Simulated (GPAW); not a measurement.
# Ti3Ag (Pm-3m) in GPAW: a series of runs

The runs below take Ti3Ag through relaxation of cell and atoms, with PBEsol.

Program: GPAW 26.7.0. These are calculated values, not measurements. Logs are shortened: lines on timing, memory, paths and dates and some standing lists are left out, and cuts for length are marked. The log counts tension as positive stress, the text compression.

## 1. The crystal as given

It takes space group Pm-3m (No. 221, cubic). The conventional cell has a = 4.099 Å, b = 4.099 Å, c = 4.099 Å, α = 90.00°, β = 90.00°, γ = 90.00°. Around Ag (site symmetry m-3m) lie 12 Ti at 2.90 Å. Ti (site symmetry 4/mmm) is surrounded by 4 Ag at 2.90 Å and 8 Ti at 2.90 Å.

The cell comes from a database or a generator and needn't be the stable form of this composition.

## 2. Relaxation of cell and atoms, PBEsol, target pressure 10 GPa, at which the enthalpy is minimised

The input, run.py:

```python
from ase import Atoms
from ase.filters import FrechetCellFilter
from ase.io import write
from ase.optimize import BFGS
from ase.units import GPa
from gpaw import GPAW, PW, setup_paths

setup_paths.insert(0, '.')

atoms = Atoms(['Ag', 'Ti', 'Ti', 'Ti'],
              cell=[[4.098807, 0.0, 0.0],
                    [0.0, 4.098807, 0.0],
                    [0.0, 0.0, 4.098807]],
              scaled_positions=[[0.0, 0.0, 0.0],
                                [0.0, 0.5, 0.5],
                                [0.5, 0.0, 0.5],
                                [0.5, 0.5, 0.0]],
              pbc=True)

calc = GPAW(mode=PW(600),
            xc='PBEsol',
            kpts={'size': (6, 6, 6), 'gamma': True},
            occupations={'name': 'fermi-dirac', 'width': 0.05},
            nbands=48,
            convergence={'density': 1e-05, 'forces': 0.0001},
            maxiter=150,
            txt='gpaw.txt')
atoms.calc = calc
opt = BFGS(FrechetCellFilter(atoms, scalar_pressure=10 * GPa), trajectory='relax.traj', logfile='-')
done = opt.run(fmax=0.02, steps=60)
calc.write('gs.gpw')
write('result.traj', atoms)
print('Converged:', done)
print('Cell:', atoms.cell.cellpar().round(4))
print('Volume:', round(atoms.get_volume(), 4))
print(atoms.get_scaled_positions().round(5))
```

Potentials or basis: PAW data sets generated in the run's folder for this functional, pw.

Command:

```
$ gpaw-setup -f PBEsol Ag Ti
$ OMP_NUM_THREADS=1 python run.py
```

gpaw.txt:

```text
__  _  _
 | _ |_)|_||  |
 |__||  | ||/\| - 26.7.0

Input parameters:
  mode=PW(ecut=600.0),
  convergence={'density': 1e-05, 'forces': 0.0001},
  kpts=MonkhorstPack(size=(6, 6, 6), gamma=True),
  maxiter=150,
  nbands=48,
  occupations=Occupations(name='fermi-dirac', width=0.05),
  xc=XC(name='PBEsol')

Diagonalizing LCAO Hamiltonian
Converting LCAO to pw mode
    .---------.
   /|         |
  / |         |
 *  |         |
 | Ti         |
 |  .-Ti------.
 | /    Ti   /
 |/         /
 Ag--------*

Atoms  # Å, Bohr magnetons
|   | symbol |        x |        y |        z |    initial magnetic moments |
|---|--------|----------|----------|----------|-----------------------------|
| 0 |     Ag | 0.000000 | 0.000000 | 0.000000 | ( 0.0000,  0.0000,  0.0000) |
| 1 |     Ti | 0.000000 | 2.049403 | 2.049403 | ( 0.0000,  0.0000,  0.0000) |
| 2 |     Ti | 2.049403 | 0.000000 | 2.049403 | ( 0.0000,  0.0000,  0.0000) |
| 3 |     Ti | 2.049403 | 2.049403 | 0.000000 | ( 0.0000,  0.0000,  0.0000) |

Unit cell  # Å
| periodic |        x |        y |        z |  lengths |    angles |
|----------|----------|----------|----------|----------|-----------|
|      yes | 4.098807 | 0.000000 | 0.000000 | 4.098807 | 90.000000 |
|      yes | 0.000000 | 4.098807 | 0.000000 | 4.098807 | 90.000000 |
|      yes | 0.000000 | 0.000000 | 4.098807 | 4.098807 | 90.000000 |

Number of symmetries: 48
Symmetry operations  # r_c * U_cc + t_c -> r_c
|    | kind |            matrix            |
|----|------|------------------------------|
|  0 |  E   |  1, 0, 0,  0, 1, 0,  0, 0, 1 |
|  1 |  σ   |  1, 0, 0,  0, 1, 0,  0, 0,-1 |
|  2 |  σ   |  1, 0, 0,  0, 0, 1,  0, 1, 0 |
|  3 |  C4  |  1, 0, 0,  0, 0, 1,  0,-1, 0 |
|  4 |  C4  |  1, 0, 0,  0, 0,-1,  0, 1, 0 |
|  5 |  σ   |  1, 0, 0,  0, 0,-1,  0,-1, 0 |
|  6 |  σ   |  1, 0, 0,  0,-1, 0,  0, 0, 1 |
|  7 |  C2  |  1, 0, 0,  0,-1, 0,  0, 0,-1 |
|  8 |  σ   |  0, 1, 0,  1, 0, 0,  0, 0, 1 |
|  9 |  C2  |  0, 1, 0,  1, 0, 0,  0, 0,-1 |
| 10 |  C3  |  0, 1, 0,  0, 0, 1,  1, 0, 0 |
| 11 |  S6  |  0, 1, 0,  0, 0, 1, -1, 0, 0 |
| 12 |  S6  |  0, 1, 0,  0, 0,-1,  1, 0, 0 |
| 13 |  C3  |  0, 1, 0,  0, 0,-1, -1, 0, 0 |
[... 222 lines left out ...]
|         33 |        11.330 |     0.000 |
|         34 |        11.330 |     0.000 |
|        ... |               |           |
|         47 |        20.295 |     0.000 |

No gap
No difference between direct/indirect transitions

Stress tensor  # eV/Ang^3
|         x |         y |        z |
|-----------|-----------|----------|
|  0.034882 | -0.000000 | 0.000000 |
| -0.000000 |  0.034882 | 0.000000 |
|  0.000000 |  0.000000 | 0.034882 |

Forces  # eV/Ang
|        x |        y |        z |
|----------|----------|----------|
| -0.00000 | -0.00000 | -0.00000 |  # Ag   0
|  0.00000 |  0.00000 |  0.00000 |  # Ti   1
|  0.00000 |  0.00000 |  0.00000 |  # Ti   2
| -0.00000 |  0.00000 |  0.00000 |  # Ti   3

Interpolating wave functions to new cell

         Ti
            Ti
              Ti
       Ag

Atoms  # Å, Bohr magnetons
|   | symbol |         x |         y |         z |    initial magnetic moments |
|---|--------|-----------|-----------|-----------|-----------------------------|
| 0 |     Ag | -0.000000 | -0.000000 | -0.000000 | ( 0.0000,  0.0000,  0.0000) |
| 1 |     Ti |  0.000000 |  2.037180 |  2.037180 | ( 0.0000,  0.0000,  0.0000) |
| 2 |     Ti |  2.037180 |  0.000000 |  2.037180 | ( 0.0000,  0.0000,  0.0000) |
| 3 |     Ti |  2.037180 |  2.037180 |  0.000000 | ( 0.0000,  0.0000,  0.0000) |

Unit cell  # Å
| periodic |        x |        y |        z |  lengths |    angles |
|----------|----------|----------|----------|----------|-----------|
|      yes | 4.074361 | 0.000000 | 0.000000 | 4.074361 | 90.000000 |
|      yes | 0.000000 | 4.074361 | 0.000000 | 4.074361 | 90.000000 |
|      yes | 0.000000 | 0.000000 | 4.074361 | 4.074361 | 90.000000 |

Number of symmetries: 48
Symmetry operations  # r_c * U_cc + t_c -> r_c
|    | kind |            matrix            |
|----|------|------------------------------|
|  0 |  E   |  1, 0, 0,  0, 1, 0,  0, 0, 1 |
|  1 |  σ   |  1, 0, 0,  0, 1, 0,  0, 0,-1 |
|  2 |  σ   |  1, 0, 0,  0, 0, 1,  0, 1, 0 |
|  3 |  C4  |  1, 0, 0,  0, 0, 1,  0,-1, 0 |
|  4 |  C4  |  1, 0, 0,  0, 0,-1,  0, 1, 0 |
|  5 |  σ   |  1, 0, 0,  0, 0,-1,  0,-1, 0 |
|  6 |  σ   |  1, 0, 0,  0,-1, 0,  0, 0, 1 |
|  7 |  C2  |  1, 0, 0,  0,-1, 0,  0, 0,-1 |
|  8 |  σ   |  0, 1, 0,  1, 0, 0,  0, 0, 1 |
|  9 |  C2  |  0, 1, 0,  1, 0, 0,  0, 0,-1 |
| 10 |  C3  |  0, 1, 0,  0, 0, 1,  1, 0, 0 |
| 11 |  S6  |  0, 1, 0,  0, 0, 1, -1, 0, 0 |
| 12 |  S6  |  0, 1, 0,  0, 0,-1,  1, 0, 0 |
| 13 |  C3  |  0, 1, 0,  0, 0,-1, -1, 0, 0 |
[... 220 lines left out ...]
|         33 |        11.605 |     0.000 |
|         34 |        11.605 |     0.000 |
|        ... |               |           |
|         47 |        20.669 |     0.000 |

No gap
No difference between direct/indirect transitions

Stress tensor  # eV/Ang^3
|         x |         y |        z |
|-----------|-----------|----------|
|  0.022739 | -0.000000 | 0.000000 |
| -0.000000 |  0.022739 | 0.000000 |
|  0.000000 |  0.000000 | 0.022739 |

Forces  # eV/Ang
|        x |       y |        z |
|----------|---------|----------|
| -0.00000 | 0.00000 | -0.00000 |  # Ag   0
|  0.00000 | 0.00000 |  0.00000 |  # Ti   1
|  0.00000 | 0.00000 |  0.00000 |  # Ti   2
|  0.00000 | 0.00000 |  0.00000 |  # Ti   3

Interpolating wave functions to new cell

         Ti
            Ti
              Ti
       Ag

Atoms  # Å, Bohr magnetons
|   | symbol |         x |         y |         z |    initial magnetic moments |
|---|--------|-----------|-----------|-----------|-----------------------------|
| 0 |     Ag | -0.000000 | -0.000000 | -0.000000 | ( 0.0000,  0.0000,  0.0000) |
| 1 |     Ti | -0.000000 |  1.963897 |  1.963897 | ( 0.0000,  0.0000,  0.0000) |
| 2 |     Ti |  1.963897 |  0.000000 |  1.963897 | ( 0.0000,  0.0000,  0.0000) |
| 3 |     Ti |  1.963897 |  1.963897 |  0.000000 | ( 0.0000,  0.0000,  0.0000) |

Unit cell  # Å
| periodic |         x |        y |        z |  lengths |    angles |
|----------|-----------|----------|----------|----------|-----------|
|      yes |  3.927795 | 0.000000 | 0.000000 | 3.927795 | 90.000000 |
|      yes | -0.000000 | 3.927795 | 0.000000 | 3.927795 | 90.000000 |
|      yes |  0.000000 | 0.000000 | 3.927795 | 3.927795 | 90.000000 |

Number of symmetries: 48
Symmetry operations  # r_c * U_cc + t_c -> r_c
|    | kind |            matrix            |
|----|------|------------------------------|
|  0 |  E   |  1, 0, 0,  0, 1, 0,  0, 0, 1 |
|  1 |  σ   |  1, 0, 0,  0, 1, 0,  0, 0,-1 |
|  2 |  σ   |  1, 0, 0,  0, 0, 1,  0, 1, 0 |
|  3 |  C4  |  1, 0, 0,  0, 0, 1,  0,-1, 0 |
|  4 |  C4  |  1, 0, 0,  0, 0,-1,  0, 1, 0 |
|  5 |  σ   |  1, 0, 0,  0, 0,-1,  0,-1, 0 |
|  6 |  σ   |  1, 0, 0,  0,-1, 0,  0, 0, 1 |
|  7 |  C2  |  1, 0, 0,  0,-1, 0,  0, 0,-1 |
|  8 |  σ   |  0, 1, 0,  1, 0, 0,  0, 0, 1 |
|  9 |  C2  |  0, 1, 0,  1, 0, 0,  0, 0,-1 |
| 10 |  C3  |  0, 1, 0,  0, 0, 1,  1, 0, 0 |
| 11 |  S6  |  0, 1, 0,  0, 0, 1, -1, 0, 0 |
| 12 |  S6  |  0, 1, 0,  0, 0,-1,  1, 0, 0 |
| 13 |  C3  |  0, 1, 0,  0, 0,-1, -1, 0, 0 |
[... 169 lines left out ...]
SCF iterations
|iter     | |      energy | eigst |  dens |force |
|---------|-|-------------|-------|-------|------|
|iter:   1| |  -26.280847 | +0.07 |       |      |
|iter:   2| |  -25.789535 | -1.82 | -1.14 |      |
|iter:   3| |  -24.564510 | -1.47 | -1.22 |      |
|iter:   4| |  -24.518706 | -2.22 | -1.76 |      |
|iter:   5| |  -24.526866 | -3.51 | -2.29 |      |
|iter:   6| |  -24.536720c| -3.39 | -2.48 |      |
|iter:   7| |  -24.536166c| -4.66 | -3.08 |      |
|iter:   8| |  -24.536177c| -5.39 | -3.60 |      |
|iter:   9| |  -24.536174c| -6.06 | -4.00 |      |
|iter:  10| |  -24.536174c| -7.46c| -4.87 |      |
|iter:  11| |  -24.536174c| -8.02c| -5.46c|      |
|iter:  12| |  -24.536174c| -8.54c| -6.17c|-24.26c|

Converged in 12 steps
Energy contributions relative to reference atoms: (reference = -214122.210520)

Energy contributions:
  Kinetic:          22.321256
  Coulomb:         -19.143641
  Zero:              0.326120
  External:          0.000000
  Xc:              -28.013990
  Entropy:          -0.051840
  Spinorbit:         0.000000
  ----------------------------
  Free energy:     -24.562094
  Extrapolated:    -24.536174
[... 23 lines left out ...]
|         31 |        12.762 |     0.000 |
|         32 |        12.762 |     0.000 |
|        ... |               |           |
|         47 |        23.083 |     0.000 |

No gap
No difference between direct/indirect transitions

Stress tensor  # eV/Ang^3
|         x |         y |         z |
|-----------|-----------|-----------|
| -0.075437 | -0.000000 |  0.000000 |
| -0.000000 | -0.075437 |  0.000000 |
|  0.000000 |  0.000000 | -0.075437 |

Forces  # eV/Ang
|        x |        y |        z |
|----------|----------|----------|
|  0.00000 |  0.00000 |  0.00000 |  # Ag   0
|  0.00000 |  0.00000 | -0.00000 |  # Ti   1
|  0.00000 | -0.00000 |  0.00000 |  # Ti   2
| -0.00000 |  0.00000 |  0.00000 |  # Ti   3

Interpolating wave functions to new cell

         Ti
            Ti
              Ti
       Ag

Atoms  # Å, Bohr magnetons
|   | symbol |         x |         y |         z |    initial magnetic moments |
|---|--------|-----------|-----------|-----------|-----------------------------|
| 0 |     Ag |  0.000000 | -0.000000 | -0.000000 | ( 0.0000,  0.0000,  0.0000) |
| 1 |     Ti | -0.000000 |  1.972586 |  1.972586 | ( 0.0000,  0.0000,  0.0000) |
| 2 |     Ti |  1.972586 |  0.000000 |  1.972586 | ( 0.0000,  0.0000,  0.0000) |
| 3 |     Ti |  1.972586 |  1.972586 |  0.000000 | ( 0.0000,  0.0000,  0.0000) |

Unit cell  # Å
| periodic |         x |        y |        z |  lengths |    angles |
|----------|-----------|----------|----------|----------|-----------|
|      yes |  3.945172 | 0.000000 | 0.000000 | 3.945172 | 90.000000 |
|      yes | -0.000000 | 3.945172 | 0.000000 | 3.945172 | 90.000000 |
|      yes |  0.000000 | 0.000000 | 3.945172 | 3.945172 | 90.000000 |

Number of symmetries: 48
Symmetry operations  # r_c * U_cc + t_c -> r_c
|    | kind |            matrix            |
|----|------|------------------------------|
|  0 |  E   |  1, 0, 0,  0, 1, 0,  0, 0, 1 |
|  1 |  σ   |  1, 0, 0,  0, 1, 0,  0, 0,-1 |
|  2 |  σ   |  1, 0, 0,  0, 0, 1,  0, 1, 0 |
|  3 |  C4  |  1, 0, 0,  0, 0, 1,  0,-1, 0 |
|  4 |  C4  |  1, 0, 0,  0, 0,-1,  0, 1, 0 |
|  5 |  σ   |  1, 0, 0,  0, 0,-1,  0,-1, 0 |
|  6 |  σ   |  1, 0, 0,  0,-1, 0,  0, 0, 1 |
|  7 |  C2  |  1, 0, 0,  0,-1, 0,  0, 0,-1 |
|  8 |  σ   |  0, 1, 0,  1, 0, 0,  0, 0, 1 |
|  9 |  C2  |  0, 1, 0,  1, 0, 0,  0, 0,-1 |
| 10 |  C3  |  0, 1, 0,  0, 0, 1,  1, 0, 0 |
| 11 |  S6  |  0, 1, 0,  0, 0, 1, -1, 0, 0 |
| 12 |  S6  |  0, 1, 0,  0, 0,-1,  1, 0, 0 |
| 13 |  C3  |  0, 1, 0,  0, 0,-1, -1, 0, 0 |
[... 220 lines left out ...]
|         31 |        12.538 |     0.000 |
|         32 |        12.538 |     0.000 |
|        ... |               |           |
|         47 |        22.780 |     0.000 |

No gap
No difference between direct/indirect transitions

Stress tensor  # eV/Ang^3
|         x |         y |         z |
|-----------|-----------|-----------|
| -0.061199 | -0.000000 |  0.000000 |
| -0.000000 | -0.061199 |  0.000000 |
|  0.000000 |  0.000000 | -0.061199 |

Forces  # eV/Ang
|        x |       y |        z |
|----------|---------|----------|
| -0.00000 | 0.00000 |  0.00000 |  # Ag   0
|  0.00000 | 0.00000 |  0.00000 |  # Ti   1
|  0.00000 | 0.00000 |  0.00000 |  # Ti   2
|  0.00000 | 0.00000 | -0.00000 |  # Ti   3

# Writing to gs.gpw (mode='')
```

Run time: 2.8 min. Hardware: 1 thread of Arm Neoverse V2, shared host; peak memory 0.25 GiB.

Results:

```
Free energy                                            : -24.6213 eV
Relaxed volume                                         : 15.35 Å³/atom
Relaxed cell                                           : a = 3.945 Å, b = 3.945 Å, c = 3.945 Å, α = 90.00°, β = 90.00°, γ = 90.00°
Space group after relaxing (to 0.05 Å)                 : Pm-3m (No. 221)
Energy change on relaxing (the enthalpy is what falls) : +23.3 meV/atom
Ionic steps                                            : 4
Pressure after relaxing                                : 9.8 GPa
Band gap on the k mesh                                 : none (metal or under the smearing width)
```

The path:
| step | energy change (eV) | largest force (eV/Å) | pressure (GPa) | volume (Å³) |
| --- | --- | --- | --- | --- |
| 1 | 0.0000 | 0.0000 | -5.59 | 68.86 |
| 2 | -0.0307 | 0.0000 | -3.64 | 67.64 |
| 3 | 0.1524 | 0.0000 | 12.09 | 60.60 |
| 4 | 0.0933 | 0.0000 | 9.81 | 61.40 |

Final structure:
```xyz
4
Lattice="3.9452 0.0000 0.0000 0.0000 3.9452 0.0000 0.0000 0.0000 3.9452" Properties=species:S:1:pos:R:3 pbc="T T T"
Ag    0.0000    0.0000    0.0000
Ti    0.0000    1.9726    1.9726
Ti    1.9726    0.0000    1.9726
Ti    1.9726    1.9726    0.0000
```

Levels at points of the mesh, in eV from the Fermi level:
| k point | band 23 | band 24 | band 25 | band 26 | band 27 | band 28 | band 29 | band 30 |
| --- | --- | --- | --- | --- | --- | --- | --- | --- |
| (0.00, 0.00, 0.00) | -0.61 | -0.61 | -0.61 | 0.01 | 0.01 | 2.65 | 2.65 | 2.65 |
| (0.50, 0.00, 0.00) | -1.95 | -0.78 | -0.73 | -0.73 | 0.94 | 0.94 | 1.00 | 1.19 |
| (0.50, 0.50, 0.00) | -2.50 | -1.14 | -0.85 | -0.39 | -0.18 | -0.18 | 1.21 | 1.21 |
| (0.50, 0.50, 0.50) | -1.10 | -1.10 | 0.26 | 0.26 | 0.26 | 0.74 | 0.74 | 0.74 |

Caveat: the real-space grid changes only in steps as the cell moves.

## 3. Relaxation of cell and atoms, PBEsol, target pressure 20 GPa, at which the enthalpy is minimised

run.py: that of step 2 with these lines changed.

```diff
@@ -28,3 +28,3 @@
 atoms.calc = calc
-opt = BFGS(FrechetCellFilter(atoms, scalar_pressure=10 * GPa), trajectory='relax.traj', logfile='-')
+opt = BFGS(FrechetCellFilter(atoms, scalar_pressure=20 * GPa), trajectory='relax.traj', logfile='-')
 done = opt.run(fmax=0.02, steps=60)
```

Potentials or basis: PAW data sets generated in the run's folder for this functional, pw.

Command:

```
$ gpaw-setup -f PBEsol Ag Ti
$ OMP_NUM_THREADS=1 python run.py
```

Wall time 3.2 min (1 thread of Arm Neoverse V2, shared host); peak memory 0.28 GiB.

It converged, with:

```
Free energy                                            : -24.3057 eV
Relaxed volume                                         : 14.53 Å³/atom
Relaxed cell                                           : a = 3.874 Å, b = 3.874 Å, c = 3.874 Å, α = 90.00°, β = 90.00°, γ = 90.00°
Space group after relaxing (to 0.05 Å)                 : Pm-3m (No. 221)
Energy change on relaxing (the enthalpy is what falls) : +102.2 meV/atom
Ionic steps                                            : 5
Pressure after relaxing                                : 20.0 GPa
Band gap on the k mesh                                 : none (metal or under the smearing width)
```

Step by step:
| step | energy change (eV) | largest force (eV/Å) | pressure (GPa) | volume (Å³) |
| --- | --- | --- | --- | --- |
| 1 | 0.0000 | 0.0000 | -5.59 | 68.86 |
| 2 | -0.0422 | 0.0000 | -2.31 | 66.86 |
| 3 | 0.4897 | 0.0000 | 22.13 | 57.55 |
| 4 | 0.3998 | 0.0000 | 19.75 | 58.21 |
| 5 | 0.4087 | 0.0000 | 20.00 | 58.14 |

Final structure:
```
CELL_PARAMETERS angstrom
3.87392 0.00000 0.00000
0.00000 3.87392 0.00000
0.00000 0.00000 3.87392
ATOMIC_POSITIONS crystal
Ag 0.00000 0.00000 0.00000
Ti 0.00000 0.50000 0.50000
Ti 0.50000 0.00000 0.50000
Ti 0.50000 0.50000 0.00000
```

Levels at points of the mesh, in eV from the Fermi level:
| k point | band 23 | band 24 | band 25 | band 26 | band 27 | band 28 | band 29 | band 30 |
| --- | --- | --- | --- | --- | --- | --- | --- | --- |
| (0.00, 0.00, 0.00) | -0.66 | -0.66 | -0.66 | 0.04 | 0.04 | 2.84 | 2.84 | 2.84 |
| (0.50, 0.00, 0.00) | -2.11 | -0.87 | -0.79 | -0.79 | 1.02 | 1.02 | 1.08 | 1.24 |
| (0.50, 0.50, 0.00) | -2.54 | -1.10 | -0.95 | -0.42 | -0.25 | -0.25 | 1.29 | 1.29 |
| (0.50, 0.50, 0.50) | -1.12 | -1.12 | 0.35 | 0.35 | 0.35 | 0.76 | 0.76 | 0.76 |

Caveat: the real-space grid changes only in steps as the cell moves; the volume moved by over 15 % at a fixed basis, so the end points are rough.

(Part 1 of 2 ends here.)
